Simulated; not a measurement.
# Mo4Ru: from a guess to a relaxed structure

The task: take a trial cell of Mo4Ru to zero force and stress.

Method: DFT PBE, scalar-relativistic, plane waves, PAW.

## (1) Starting point

Symmetry: Pm-3m, No. 221, cubic system. Conventional cell: a = 4.426 Å, b = 4.426 Å, c = 4.426 Å, α = 90.00°, β = 90.00°, γ = 90.00°. Mo (site symmetry m-3m) is surrounded by 12 Mo at 3.13 Å. Mo (site symmetry 4/mmm) has 2 Ru at 2.21 Å as nearest neighbours. Around Ru (site symmetry m-3m) lie 6 Mo at 2.21 Å.

Coordinates:

```cif
data_structure
_symmetry_space_group_name_H-M 'Pm-3m'
_symmetry_Int_Tables_number 221
_cell_length_a 4.4257
_cell_length_b 4.4257
_cell_length_c 4.4257
_cell_angle_alpha 90.000
_cell_angle_beta 90.000
_cell_angle_gamma 90.000
_cell_volume 86.69
loop_
_atom_site_label
_atom_site_type_symbol
_atom_site_symmetry_multiplicity
_atom_site_Wyckoff_symbol
_atom_site_fract_x
_atom_site_fract_y
_atom_site_fract_z
_atom_site_occupancy
Mo1 Mo 1 a 0.00000 0.00000 0.00000 1
Mo2 Mo 3 c 0.50000 0.50000 0.00000 1
Ru1 Ru 1 b 0.50000 0.50000 0.50000 1
```

The cell is invented: species swapped into a database cell of Ni4N (Pm-3m, No. 221), with Mo on the Ni sites and Ru on the N sites. Its size is a rough estimate.

## (2) A first look at the guess

input.yaml reads:

```yaml
crystal:
  lattice:
    - [4.42571226, 0.0, 0.0]
    - [0.0, 4.42571226, 0.0]
    - [0.0, 0.0, 4.42571226]
  atoms:
    - { symbol: Mo, position: [0.0, 0.0, 0.0] }
    - { symbol: Mo, position: [0.5, 0.5, 0.0] }
    - { symbol: Mo, position: [0.5, 0.0, 0.5] }
    - { symbol: Mo, position: [0.0, 0.5, 0.5] }
    - { symbol: Ru, position: [0.5, 0.5, 0.5] }
basis:
  ecutwfc: 420
kpoints:
  mp_grid: { grid: [4, 4, 4] }
hamiltonian:
  xc: pbe
scf:
  occupations: { method: gaussian, width: 0.1 }
  lower_state_search: "off"
output:
  forces: true
  stress: true
  eigenvalues: true
```

Command:

```sh
> dft run input.yaml --threads 1 --pin off --max-ram 2560MiB --backend cpu --events-out ev --progress --plain --runs-dir out
```

Log (excerpt; [...] marks lines left out):

```text
Warning: RAYON_NUM_THREADS=1 ignored (pool sized by the plan → 1); use --threads N
[...]
Pseudopotentials: kind: paw
Pseudopotential: Mo, paw, valence charge 14, recommended cutoff 420 eV (normal), Mo.paw
Pseudopotential: Ru, paw, valence charge 16, recommended cutoff 420 eV (normal), Ru.paw
Functional definition: PBE
[...]
Crystal: 5 atoms, lattice volume = 86.686 Å³
Basis set: ecut = 420 eV, 1743 PW (Γ), exchange–correlation on 60×60×60 points (8 copies of the dense FFT grid, shifted against one another)
Bands: 44, of which v1, the nominal top of the filled ones, is band 36 counted from 1 (35 counted from 0)
Symmetry: 48 space group operations
Space group: Pm-3m (ITA 221), of the structure as read, at distance tolerance 4.4e-5 Å
k-points: 10 of 64
[...]
SCF iter   1: F=—  HF=-25693.241338 eV  |F-HF|=—  |Δ(HF+E_count)|=         —  Δρ=1.84e-2  dr2=5.67e-1  ethr=1.77e-3  ⟨swp⟩=4.5  Hψ=1447  notcnv=0
[...]
SCF iter   7: F=-25693.182044 eV  HF=-25693.182044 eV  |F-HF|=7.31e-9  |Δ(HF+E_count)|=   6.51e-8  Δρ=5.40e-6  dr2=1.83e-8  ethr=1.39e-10  ⟨swp⟩=6.2  Hψ=1834  notcnv=0
[...]
SCF converged after 7 iterations
Free energy (F): -25693.182044 eV
[...]
E sigma→0 (E₀):  -25693.163861 eV
Entropy (-TS):   -0.036367 eV (-7.273 meV/atom)
Fermi energy:    18.434984 eV
[...]
--- Forces (eV/Å), atoms counted from 1 ---
  atom   1  Mo    -0.00000000     0.00000000     0.00000000
  atom   2  Mo     0.00000000     0.00000000     0.00000000
  atom   3  Mo     0.00000000    -0.00000000     0.00000000
  atom   4  Mo     0.00000000    -0.00000000    -0.00000000
  atom   5  Ru     0.00000000     0.00000000     0.00000000
[...]
--- Stress (GPa, compression-positive) ---
       26.110471       0.000000       0.000000
        0.000000      26.110471      -0.000000
        0.000000       0.000000      26.110471
  P = ⅓ Tr σ = 26.1105 GPa (261.105 kbar)
--- Band table (eV; the first three rows and the last of 10) ---
[...]
```

It took 5.6 s on 1 thread of Intel Xeon at 2.50GHz (Skylake/Cascade Lake), shared host; peak memory 0.37 GiB.

The probe gives pressure 26.1 GPa, largest force 0.00 eV/Å, gap on this mesh none (metal). A guess like this is first relaxed loosely on the coarse mesh.

## (3) Coarse relaxation

Edit input.yaml of step 2 so:

```diff
@@ -24 +24,6 @@
   eigenvalues: true
+relax:
+  adjacent_minimum: "off"
+  f_tol: 0.04
+  max_steps: 70
+  cell: { stress_tol: 0.4 }
```

Command:

```sh
> dft run input.yaml --threads 1 --pin off --max-ram 2560MiB --backend cpu --events-out ev --progress --plain --runs-dir out
```

Log:

```text
Warning: RAYON_NUM_THREADS=1 ignored (pool sized by the plan → 1); use --threads N
Engine: dft, x86_64-unknown-linux-gnu
Pseudopotentials: kind: paw
Pseudopotential: Mo, paw, valence charge 14, recommended cutoff 420 eV (normal), Mo.paw
Pseudopotential: Ru, paw, valence charge 16, recommended cutoff 420 eV (normal), Ru.paw
Functional definition: PBE
  parameter kappa = 0.804
  parameter beta = 0.06672455060314922
  exchange = pbe_x(kappa = kappa, mu = beta*pi^2/3)
  correlation = pbe_c(beta = beta)
Crystal: 5 atoms, lattice volume = 86.686 Å³
Basis set: ecut = 420 eV, 1743 PW (Γ), exchange–correlation on 60×60×60 points (8 copies of the dense FFT grid, shifted against one another)
Bands: 44, of which v1, the nominal top of the filled ones, is band 36 counted from 1 (35 counted from 0)
Symmetry: 48 space group operations
Space group: Pm-3m (ITA 221), of the structure as read, at distance tolerance 4.4e-5 Å
k-points: 10 of 64
Non-local potential: Mo, projectors of the file, l = 0: 3, l = 1: 2, l = 2: 2, l = 3: 1
Non-local potential: Ru, projectors of the file, l = 0: 3, l = 1: 2, l = 2: 2, l = 3: 1
PAW form: soft (Blöchl's): semilocal exchange-correlation on the pseudo side does not see the compensation charge
PAW one-centre angular grid: Mo, 590 points (default); XC on 64 Gauss nodes
PAW one-centre angular grid: Ru, 590 points (default); XC on 64 Gauss nodes
Initial density: superposition of atomic densities (neutral atoms: chi_scale 0, normalization atom), corrected by the library's trained network
Initial wavefunctions: pseudopotential atomic-orbital guess
Functional: x = pbe(κ = 0.804, μ = 0.2195149727645171), c = pbe(β = 0.06672455060314922)
SCF iter   1: F=—  HF=-25693.241338 eV  |F-HF|=—  |Δ(HF+E_count)|=         —  Δρ=1.84e-2  dr2=5.67e-1  ethr=1.77e-3  ⟨swp⟩=4.5  Hψ=1447  notcnv=0
preconditioner: auto → Kerker (q_TF=auto, 2.645 Å⁻¹)  [metal: Δε(μ)=0.055 eV  Ē_g=4.435 eV  σ=0.100 eV  W_gap=0.30  n_scr=26 (ndim 8)  ℏωp=22.6 eV  f_vac=0.000  D(μ)=6.62/eV (n_scr^D=80)]
SCF iter   2: F=—  HF=-25693.196289 eV  |F-HF|=—  |Δ(HF+E_count)|=   4.50e-2  Δρ=9.04e-3  dr2=1.37e-1  ethr=7.87e-4  ⟨swp⟩=1.0  Hψ=520  notcnv=0
SCF iter   3: F=—  HF=-25693.182104 eV  |F-HF|=—  |Δ(HF+E_count)|=   1.42e-2  Δρ=1.20e-3  dr2=1.70e-3  ethr=1.90e-4  ⟨swp⟩=1.8  Hψ=453  notcnv=0
SCF iter   4: F=—  HF=-25693.181838 eV  |F-HF|=—  |Δ(HF+E_count)|=   2.66e-4  Δρ=3.01e-4  dr2=1.01e-4  ethr=2.36e-6  ⟨swp⟩=2.2  Hψ=711  notcnv=0
SCF iter   5: F=—  HF=-25693.181825 eV  |F-HF|=—  |Δ(HF+E_count)|=   1.35e-5  Δρ=9.11e-5  dr2=8.30e-6  ethr=1.41e-7  ⟨swp⟩=2.0  Hψ=574  notcnv=0
SCF iter   6: F=—  HF=-25693.182044 eV  |F-HF|=—  |Δ(HF+E_count)|=   2.19e-4  Δρ=2.48e-5  dr2=9.12e-7  ethr=1.15e-8  ⟨swp⟩=2.0  Hψ=699  notcnv=0
SCF iter   7: F=-25693.182044 eV  HF=-25693.182044 eV  |F-HF|=7.31e-9  |Δ(HF+E_count)|=   6.51e-8  Δρ=5.40e-6  dr2=1.83e-8  ethr=1.39e-10  ⟨swp⟩=6.2  Hψ=1834  notcnv=0
SCF 1 converged in 7 iterations: F = -25693.182044 eV  dr2 = 1.83e-8
relax step   1: F+E_penalty+E_count = -25693.18204424 eV  Δ(F+E_penalty+E_count) = +0.000e0 eV  max|allowed force component| = 4.599e-29 eV/Å  Δτ_max = 0.0000 Å  P = +26.110 GPa  Ω = 86.686 Å³  (7 SCF iters, dr2 threshold 1.00e-7 eV, accepted)
Crystal: 5 atoms, lattice volume = 99.992 Å³
Basis set: ecut = 420 eV, 1935 PW (Γ), exchange–correlation on 60×60×60 points (8 copies of the dense FFT grid, shifted against one another)
Initial density: handed on by an earlier stage of this run
Initial wavefunctions: those handed on with the density
iter 1 solved again at ethr=1.42e-3 eV; its pass at ethr=3.10e-3 eV (dr2=1.02e0 eV) is discarded
SCF iter   1: F=—  HF=-25694.001470 eV  |F-HF|=—  |Δ(HF+E_count)|=         —  Δρ=1.99e-2  dr2=1.02e0  ethr=1.42e-3  ⟨swp⟩=1.0  Hψ=2285  notcnv=0
preconditioner: auto → Kerker (q_TF=auto, 2.583 Å⁻¹)  [metal: Δε(μ)=0.014 eV  Ē_g=3.741 eV  σ=0.100 eV  W_gap=0.08  n_scr=26 (ndim 8)  ℏωp=21.0 eV  f_vac=0.000  D(μ)=6.82/eV (n_scr^D=80)]
SCF iter   2: F=—  HF=-25693.966050 eV  |F-HF|=—  |Δ(HF+E_count)|=   3.54e-2  Δρ=9.30e-3  dr2=2.12e-1  ethr=1.42e-3  ⟨swp⟩=1.1  Hψ=441  notcnv=0
SCF iter   3: F=—  HF=-25693.957109 eV  |F-HF|=—  |Δ(HF+E_count)|=   8.94e-3  Δρ=1.79e-3  dr2=5.55e-3  ethr=2.94e-4  ⟨swp⟩=1.3  Hψ=449  notcnv=0
SCF iter   4: F=—  HF=-25693.957130 eV  |F-HF|=—  |Δ(HF+E_count)|=   2.17e-5  Δρ=3.08e-4  dr2=1.05e-4  ethr=7.71e-6  ⟨swp⟩=2.0  Hψ=465  notcnv=0
SCF iter   5: F=—  HF=-25693.957087 eV  |F-HF|=—  |Δ(HF+E_count)|=   4.36e-5  Δρ=7.88e-5  dr2=1.04e-5  ethr=1.47e-7  ⟨swp⟩=2.0  Hψ=790  notcnv=0
SCF iter   6: F=-25693.957086 eV  HF=-25693.957087 eV  |F-HF|=1.17e-7  |Δ(HF+E_count)|=   5.61e-9  Δρ=1.60e-5  dr2=3.14e-7  ethr=6.94e-10  ⟨swp⟩=4.2  Hψ=1896  notcnv=0
SCF 2 converged in 6 iterations: F = -25693.957086 eV  dr2 = 3.14e-7
relax step   2: F+E_penalty+E_count = -25693.95708647 eV  Δ(F+E_penalty+E_count) = -7.750e-1 eV  max|allowed force component| = 1.494e-29 eV/Å  Δτ_max = 0.0000 Å  P = -3.556 GPa  Ω = 99.992 Å³  energy of the carried Pulay correction = -3.704e-3 eV  (6 SCF iters, dr2 threshold 5.00e-7 eV, accepted)
Crystal: 5 atoms, lattice volume = 98.187 Å³
iter 1 solved again at ethr=1.35e-5 eV; its pass at ethr=3.10e-3 eV (dr2=9.75e-3 eV) is discarded
SCF iter   1: F=—  HF=-25693.982026 eV  |F-HF|=—  |Δ(HF+E_count)|=         —  Δρ=2.04e-3  dr2=9.70e-3  ethr=1.35e-5  ⟨swp⟩=2.0  Hψ=1843  notcnv=0
preconditioner: auto → Kerker (q_TF=auto, 2.591 Å⁻¹)  [metal: Δε(μ)=0.036 eV  Ē_g=3.852 eV  σ=0.100 eV  W_gap=0.20  n_scr=26 (ndim 8)  ℏωp=21.2 eV  f_vac=0.000  D(μ)=5.79/eV (n_scr^D=56)]
SCF iter   2: F=—  HF=-25693.981664 eV  |F-HF|=—  |Δ(HF+E_count)|=   3.62e-4  Δρ=9.76e-4  dr2=1.97e-3  ethr=1.35e-5  ⟨swp⟩=1.1  Hψ=441  notcnv=0
SCF iter   3: F=—  HF=-25693.981589 eV  |F-HF|=—  |Δ(HF+E_count)|=   7.52e-5  Δρ=1.53e-4  dr2=1.71e-5  ethr=2.74e-6  ⟨swp⟩=1.8  Hψ=462  notcnv=0
SCF iter   4: F=—  HF=-25693.981603 eV  |F-HF|=—  |Δ(HF+E_count)|=   1.41e-5  Δρ=2.68e-5  dr2=6.03e-7  ethr=2.38e-8  ⟨swp⟩=2.0  Hψ=798  notcnv=0
iter 5 did not close the SCF: its close was put off for the readings that it lacked (scf_convergence_deferred on its scf_iter line)
SCF iter   5: F=-25693.981603 eV  HF=-25693.981603 eV  |F-HF|=6.75e-8  |Δ(HF+E_count)|=   1.08e-7  Δρ=7.51e-6  dr2=8.97e-8  ethr=8.38e-10  ⟨swp⟩=2.1  Hψ=587  notcnv=0
SCF iter   6: F=-25693.981603 eV  HF=-25693.981603 eV  |F-HF|=6.92e-9  |Δ(HF+E_count)|=   2.55e-9  Δρ=2.87e-6  dr2=9.24e-9  ethr=1.25e-10  ⟨swp⟩=2.4  Hψ=1403  notcnv=0
SCF 3 converged in 6 iterations: F = -25693.981603 eV  dr2 = 9.24e-9
relax step   3: F+E_penalty+E_count = -25693.98160304 eV  Δ(F+E_penalty+E_count) = -2.452e-2 eV  max|allowed force component| = 1.020e-29 eV/Å  Δτ_max = 0.0000 Å  P = -0.677 GPa  Ω = 98.187 Å³  energy of the carried Pulay correction = -3.233e-3 eV  (6 SCF iters, dr2 threshold 5.00e-7 eV, accepted)
Crystal: 5 atoms, lattice volume = 97.771 Å³
iter 1 solved again at ethr=6.89e-7 eV; its pass at ethr=3.10e-3 eV (dr2=4.96e-4 eV) is discarded
SCF iter   1: F=—  HF=-25693.982580 eV  |F-HF|=—  |Δ(HF+E_count)|=         —  Δρ=4.65e-4  dr2=4.86e-4  ethr=6.89e-7  ⟨swp⟩=2.2  Hψ=1829  notcnv=0
preconditioner: auto → Kerker (q_TF=auto, 2.593 Å⁻¹)  [metal: Δε(μ)=0.058 eV  Ē_g=3.866 eV  σ=0.100 eV  W_gap=0.30  n_scr=26 (ndim 8)  ℏωp=21.2 eV  f_vac=0.000  D(μ)=5.89/eV (n_scr^D=56)]
SCF iter   2: F=—  HF=-25693.982577 eV  |F-HF|=—  |Δ(HF+E_count)|=   3.26e-6  Δρ=2.19e-4  dr2=9.37e-5  ethr=6.75e-7  ⟨swp⟩=1.1  Hψ=441  notcnv=0
SCF iter   3: F=—  HF=-25693.982573 eV  |F-HF|=—  |Δ(HF+E_count)|=   3.67e-6  Δρ=3.87e-5  dr2=1.42e-6  ethr=1.30e-7  ⟨swp⟩=1.4  Hψ=454  notcnv=0
iter 4 did not close the SCF: its close was put off for the readings that it lacked (scf_convergence_deferred on its scf_iter line)
SCF iter   4: F=-25693.982573 eV  HF=-25693.982573 eV  |F-HF|=5.01e-8  |Δ(HF+E_count)|=   7.81e-8  Δρ=7.62e-6  dr2=8.30e-8  ethr=1.97e-9  ⟨swp⟩=2.0  Hψ=515  notcnv=0
iter 5 did not close the SCF: its close was put off for the readings that it lacked (scf_convergence_deferred on its scf_iter line)
SCF iter   5: F=-25693.982573 eV  HF=-25693.982573 eV  |F-HF|=2.10e-9  |Δ(HF+E_count)|=  8.51e-10  Δρ=1.83e-6  dr2=4.41e-9  ethr=1.15e-10  ⟨swp⟩=2.0  Hψ=755  notcnv=0
SCF iter   6: F=-25693.982573 eV  HF=-25693.982573 eV  |F-HF|=2.91e-11  |Δ(HF+E_count)|=  1.46e-11  Δρ=4.12e-7  dr2=1.96e-10  ethr=6.13e-12  ⟨swp⟩=1.9  Hψ=1147  notcnv=0
SCF 4 converged in 6 iterations: F = -25693.982573 eV  dr2 = 1.96e-10
relax step   4: F+E_penalty+E_count = -25693.98257349 eV  Δ(F+E_penalty+E_count) = -9.705e-4 eV  max|allowed force component| = 4.418e-30 eV/Å  Δτ_max = 0.0000 Å  P = +0.015 GPa  Ω = 97.771 Å³  energy of the carried Pulay correction = -3.123e-3 eV  (6 SCF iters, dr2 threshold 5.00e-7 eV, accepted)
Basis set: ecut = 420 eV, 1935 PW (Γ), exchange–correlation on 64×64×64 points (8 copies of the dense FFT grid, shifted against one another)
Initial wavefunctions: pseudopotential atomic-orbital guess (no wavefunctions were taken with the density)
iter 1 solved again at ethr=1.70e-7 eV; its pass at ethr=3.10e-3 eV (dr2=1.23e-4 eV) is discarded
SCF iter   1: F=—  HF=-25693.985212 eV  |F-HF|=—  |Δ(HF+E_count)|=         —  Δρ=3.23e-4  dr2=6.70e-6  ethr=1.70e-7  ⟨swp⟩=3.0  Hψ=2707  notcnv=0
preconditioner: auto → Kerker (q_TF=auto, 2.593 Å⁻¹)  [metal: Δε(μ)=0.058 eV  Ē_g=3.865 eV  σ=0.100 eV  W_gap=0.30  n_scr=26 (ndim 8)  ℏωp=21.2 eV  f_vac=0.000  D(μ)=5.88/eV (n_scr^D=56)]
SCF iter   2: F=—  HF=-25693.985437 eV  |F-HF|=—  |Δ(HF+E_count)|=   2.24e-4  Δρ=1.67e-4  dr2=1.88e-6  ethr=9.30e-9  ⟨swp⟩=1.3  Hψ=444  notcnv=0
SCF iter   3: F=—  HF=-25693.985482 eV  |F-HF|=—  |Δ(HF+E_count)|=   4.50e-5  Δρ=4.93e-6  dr2=1.42e-8  ethr=2.61e-9  ⟨swp⟩=2.9  Hψ=813  notcnv=0
iter 4 did not close the SCF: its close was put off for the readings that it lacked (scf_convergence_deferred on its scf_iter line)
SCF iter   4: F=-25693.985482 eV  HF=-25693.985482 eV  |F-HF|=2.91e-10  |Δ(HF+E_count)|=   1.03e-9  Δρ=1.57e-6  dr2=9.00e-10  ethr=1.98e-11  ⟨swp⟩=2.0  Hψ=564  notcnv=0
iter 5 did not close the SCF: its close was put off for the readings that it lacked (scf_convergence_deferred on its scf_iter line)
SCF iter   5: F=-25693.985482 eV  HF=-25693.985482 eV  |F-HF|=1.02e-10  |Δ(HF+E_count)|=  4.15e-10  Δρ=4.18e-7  dr2=1.75e-10  ethr=1.25e-12  ⟨swp⟩=1.2  Hψ=476  notcnv=0
SCF iter   6: F=-25693.985482 eV  HF=-25693.985482 eV  |F-HF|=7.28e-12  |Δ(HF+E_count)|=    0.00e0  Δρ=7.71e-8  dr2=9.14e-12  ethr=1.00e-12  ⟨swp⟩=2.0  Hψ=1229  notcnv=0
SCF 5 converged in 6 iterations: F = -25693.985482 eV  dr2 = 9.14e-12
relax step   5: F+E_penalty+E_count = -25693.98548164 eV  Δ(F+E_penalty+E_count) = -2.908e-3 eV  max|allowed force component| = 1.031e-29 eV/Å  Δτ_max = 0.0000 Å  P = +0.025 GPa  Ω = 97.771 Å³  stress off target by 2.53e-2 GPa  SCF on the basis re-selected at this cell (its energy is not comparable with the rows above)  (6 SCF iters)
basis re-selected at this cell: Δ(F+E_penalty+E_count) = -2.908e-3 eV, ΔP = +0.010 GPa vs the last step (what re-selecting the basis moved, of the pressure what is left beyond the Pulay correction that the steps carried, after the strain that the cell walked since its last selection, with what the two solves' SCF thresholds leave and, on support functions, any second-order correction that the steps lacked; it is no measure of the basis error at this ecutwfc). The dense FFT grid was sized anew with the basis: this SCF ran on 32×32×32 points, the steps before it on 30×30×30, so part of this shift can come from that change (see relax.cell in the input reference). This SCF's stress stands 2.53e-2 GPa from its target on what of the cell is left free (relax.cell.stress_tol is 4.00e-1 GPa) and its largest allowed force component is 1.03e-29 eV/Å (relax.f_tol is 4.00e-2 eV/Å): within both
SCF converged after 6 iterations
Free energy (F): -25693.985482 eV
Harris-Foulkes:  -25693.985482 eV  (|F-HF|=7.28e-12)
Internal energy: -25693.956079 eV  (E = F + TS)
E sigma→0 (E₀):  -25693.970780 eV
Entropy (-TS):   -0.029403 eV (-5.881 meV/atom)
Fermi energy:    15.886839 eV
--- Per-component energies (eV) ---
  E_band       = -681.429859
  E_kinetic    = 2271.878204
  E_local      = -6445.042676  (includes V_loc(G=0)·N_el)
  E_nonlocal   = 922.838532
  E_hartree    = 2257.232028
  E_xc         = -916.422029
  E_vxc        = -1144.294456  (∫ρ·V_xc dr)
  E_paw        = -16268.555498  (= ΣΔE_a)
  E_vpaw       = -801.273485  (= ΣTr[D̂ρ^β])
  E_aug_tail   = 0.000021  (compensation charges beyond the density's cutoff)
  E_ewald      = -7515.884660
  E_smearing   = -0.029403  (= −TS)
  E_closure    = -0.000000  (closes the sum)
  Σ components = -25693.985482   (vs F -25693.985482, Δ=0.00e0)
--- Forces (eV/Å), atoms counted from 1 ---
  atom   1  Mo    -0.00000000     0.00000000     0.00000000
  atom   2  Mo    -0.00000000     0.00000000     0.00000000
  atom   3  Mo     0.00000000    -0.00000000    -0.00000000
  atom   4  Mo    -0.00000000     0.00000000    -0.00000000
  atom   5  Ru     0.00000000    -0.00000000     0.00000000
  max |Σ_I F_I| component: 1.03e-29 eV/Å
--- Stress (GPa, compression-positive) ---
        0.025324      -0.000000      -0.000000
       -0.000000       0.025324       0.000000
       -0.000000       0.000000       0.025324
  P = ⅓ Tr σ = 0.0253 GPa (0.253 kbar)
--- Band table (eV; the first three rows and the last of 10) ---
  k-point 0: bands = ["-57.6196", "-45.2221", "-45.1476", "-45.1355", "-45.1355", "-27.9471", "-27.9471", "-27.9471", "-19.3071", "-19.3071", "-19.3071", "-19.2178", "-19.2178", "-19.2178", "-19.0906", "-19.0906", "-19.0906", "-19.0389", "-19.0389", "-19.0389", "9.6743", "9.9525", "9.9525", "9.9525", "10.0677", "10.0677", "12.2321", "12.8245", "12.8245", "14.5216", "14.5216", "14.5216", "17.2211", "17.2211", "17.5841", "17.5841", "17.5841", "17.7377", "17.7377", "17.7377", "17.8917", "18.0638", "18.0638", "18.0638"]
  k-point 1: bands = ["-57.6188", "-45.2202", "-45.1502", "-45.1422", "-45.1355", "-27.9462", "-27.9462", "-27.8594", "-19.4134", "-19.2895", "-19.2895", "-19.2438", "-19.2232", "-19.2232", "-19.0943", "-19.0943", "-19.0919", "-19.0736", "-19.0522", "-19.0522", "10.0177", "10.0553", "10.0855", "10.3719", "10.3719", "10.8789", "12.6219", "13.0245", "13.2013", "14.3424", "14.7235", "14.7235", "15.6031", "15.6031", "16.2588", "16.7875", "17.1455", "17.2765", "17.2765", "17.4116", "17.7389", "18.1052", "18.2977", "18.2977"]
  k-point 2: bands = ["-57.6179", "-45.2183", "-45.1543", "-45.1476", "-45.1355", "-27.9453", "-27.9453", "-27.7690", "-19.5701", "-19.2523", "-19.2523", "-19.2488", "-19.2488", "-19.2116", "-19.1177", "-19.0931", "-19.0911", "-19.0911", "-19.0717", "-19.0717", "10.0869", "10.1025", "10.3777", "10.9629", "10.9629", "12.0648", "12.7058", "13.7353", "14.1227", "14.1227", "14.1629", "14.1923", "15.2796", "15.7108", "15.7108", "16.1280", "16.1280", "16.2772", "16.5056", "16.6250", "17.2699", "17.7400", "18.1426", "18.1426"]
  k-point 9: bands = ["-57.6145", "-45.2159", "-45.1565", "-45.1565", "-45.1565", "-27.7656", "-27.7656", "-27.7656", "-19.6803", "-19.5127", "-19.5127", "-19.3359", "-19.3359", "-19.3359", "-19.0856", "-19.0856", "-19.0856", "-19.0135", "-19.0135", "-19.0135", "12.2502", "12.2502", "12.2502", "12.3559", "12.3559", "12.3559", "12.6118", "13.5576", "13.5576", "14.8190", "14.8190", "14.8190", "14.9392", "14.9392", "14.9392", "15.2941", "15.2941", "15.8765", "17.2813", "17.2813", "17.2813", "17.3320", "17.3320", "17.3320"]
--- Relaxed structure (4 steps of the walk, 4 accepted, 1 SCFs on fresh bases) ---
  F+E_penalty+E_count = -25693.98548164 eV   max|allowed force component| = 1.031e-29 eV/Å   (the final SCF, on the basis selected at the relaxed cell)
  cell:  # Å, volume = 97.7713 Å³
    - [4.606846385711852, 1.364200377274292e-33, 3.3382785702712086e-33]
    - [6.580260643323055e-34, 4.606846385711852, -2.5679065925163148e-34]
    - [3.081487911019577e-33, -2.5679065925163148e-34, 4.606846385711852]
  atoms:
    - { symbol: Mo, position: [1.5638862924279514e-35, -3.286427715976849e-36, 2.855792360086524e-36] }
    - { symbol: Mo, position: [0.5, 0.5, -1.4505611987655304e-36] }
    - { symbol: Mo, position: [0.5, 2.71980224770247e-36, 0.5] }
    - { symbol: Mo, position: [-8.159406743186625e-36, 0.5, 0.5] }
    - { symbol: Ru, position: [0.5, 0.5, 0.5] }
```

Wall time 29 s (1 thread of Intel Xeon at 2.50GHz (Skylake/Cascade Lake), shared host); peak memory 0.4 GiB.

Step by step:

| step | energy from step 1 (eV/cell) | largest force component (eV/Å) | pressure (GPa) | volume (Å³) |
| --- | --- | --- | --- | --- |
| 1 | 0.0000 | 0.0000 | 26.11 | 86.69 |
| 2 | -0.7750 | 0.0000 | -3.56 | 99.99 |
| 3 | -0.7996 | 0.0000 | -0.68 | 98.19 |
| 4 | -0.8005 | 0.0000 | 0.02 | 97.77 |
| 5 | -0.8034 | 0.0000 | 0.03 | 97.77 |

Step 1 is the start. Step 5 repeats the geometry before it on a plane-wave basis chosen anew for that cell, so its energy need not be comparable with the rows above.

|  | before | after | change |
| --- | --- | --- | --- |
| a (Å) | 4.426 | 4.607 | +4.1 % |
| b (Å) | 4.426 | 4.607 | +4.1 % |
| c (Å) | 4.426 | 4.607 | +4.1 % |
| volume (Å³/atom) | 17.34 | 19.55 | +12.8 % |
| shortest distance (Å) | 2.213 | 2.303 | +4.1 % |
| space group (0.01 Å) | Pm-3m | Pm-3m | same |

Forces and stress were held to the start's 48 operations: a distortion of lower symmetry was not tested.

[end of part 1 of 2]
